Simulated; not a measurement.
Program: an electronic-structure code.

input.yaml

```yaml
accuracy: low
crystal:
  lattice:
    - [8.873026, 0.0, 0.0]
    - [0.0, 8.873026, 0.0]
    - [0.0, 0.0, 8.873026]
  atoms:
    - { symbol: Cs, position: [0.25617357, 0.2121124, 0.24598137] }
    - { symbol: Cs, position: [0.71346134, 0.75699742, 0.76523032] }
    - { symbol: Cu, position: [-0.00535897, -0.02088066, -0.01229612] }
    - { symbol: F, position: [0.51050402, 0.49846771, 0.20465271] }
    - { symbol: F, position: [0.49001002, 0.51927595, 0.76909426] }
    - { symbol: F, position: [0.21960534, 0.46657862, 0.53122739] }
    - { symbol: F, position: [0.49205697, 0.21427686, 0.50912525] }
    - { symbol: F, position: [0.75745224, 0.47730305, 0.53555679] }
    - { symbol: F, position: [0.50954729, 0.81913705, 0.48454542] }
    - { symbol: Cs, position: [0.73812268, 0.73481294, 0.24263014] }
    - { symbol: Cs, position: [0.22495319, 0.26467848, 0.77290355] }
    - { symbol: Cu, position: [0.51215684, 0.49289434, -0.01315863] }
    - { symbol: F, position: [0.01710114, -0.02992294, 0.17504589] }
    - { symbol: F, position: [0.0097505, 0.0097627, 0.79655113] }
    - { symbol: F, position: [0.70047649, 0.01479044, 0.50732245] }
    - { symbol: F, position: [-0.03802858, 0.70982003, 0.52431117] }
    - { symbol: F, position: [0.28675965, -0.02159169, 0.47448269] }
    - { symbol: F, position: [-0.00436122, 0.27098287, 0.50709034] }
    - { symbol: Cs, position: [0.75112426, 0.25997243, 0.76525846] }
    - { symbol: Cs, position: [0.25032263, 0.74441645, 0.23326884] }
    - { symbol: Cu, position: [0.50294582, 0.01850765, 0.49801115] }
    - { symbol: F, position: [-0.01881689, 0.48573781, 0.69665326] }
    - { symbol: F, position: [0.00648732, 0.55368347, 0.32548098] }
    - { symbol: F, position: [0.72089167, 0.50004756, -0.02918913] }
    - { symbol: F, position: [0.0057193, 0.21527557, 0.00083342] }
    - { symbol: F, position: [0.33242768, 0.48671121, -0.00516585] }
    - { symbol: F, position: [-0.00132481, 0.7286078, -0.00466346] }
    - { symbol: Cs, position: [0.26924288, 0.76517967, 0.70124015] }
    - { symbol: Cs, position: [0.78409106, 0.27871728, 0.27845845] }
    - { symbol: Cu, position: [-0.00017067, 0.5028937, 0.51382137] }
    - { symbol: F, position: [0.48779731, 0.00062387, 0.69449743] }
    - { symbol: F, position: [0.53461664, 0.03000063, 0.29773691] }
    - { symbol: F, position: [0.19411956, -0.02105027, -0.02660814] }
    - { symbol: F, position: [0.5112027, 0.69252317, -0.00232368] }
    - { symbol: F, position: [0.79882952, 0.00271249, 0.01173342] }
    - { symbol: F, position: [0.53266006, 0.28013627, 0.03279605] }
basis:
  ecutwfc: 500.0
kpoints:
  mp_grid: { grid: [1, 1, 1] }
hamiltonian:
  xc: r2scan
scf:
  occupations: { method: fermi_dirac, width: 0.05 }
  lower_state_search: "off"
  max_iter: 58
md:
  timestep: 2
  n_steps: 25
  ensemble: nve
  temperature: 1440.0
  initial_velocities: maxwell_boltzmann
  seed: 460292
  dt: 0.5
```

Command:

```bash
$ dft run input.yaml --threads 4 --pin off --max-ram 10240MiB --backend cpu --events-out ev --progress --plain --runs-dir out
```

**Question.** What happens when this is run?

**Answer.** The program refused the input.

```
Error: YAML parse error: error: line 61 column 3: unknown field `dt`, expected one of timestep, n_steps, ensemble, temperature, temperature_schedule, friction, pressure, stress_2d, fix_cell, beads, quantum_up_to, nose_hoover, initial_velocities, initial_site_velocities, seed, constraints, density_extrapolation, masses
  --> <input>:61:3
   |
59 |   initial_velocities: maxwell_boltzmann
60 |   seed: 460292
61 |   dt: 0.5
   |   ^ unknown field `dt`, expected one of timestep, n_steps, ensemble, temperature, temperature_schedule, friction, pressure, stress_2d, fix_cell, beads, quantum_up_to, nose_hoover, initial_velocities, initial_site_velocities, seed, constraints, density_extrapolation, masses
62 | checkpoint: { write: ck, compress: false, write_wavefunctions: fals…
```

The r2SCAN dynamics run behind this (36 atoms in its input) lasted 0.03 s of wall time on 4 threads of Intel Xeon Platinum 8488C (Sapphire Rapids). The host was shared with other jobs. The program was a development build.
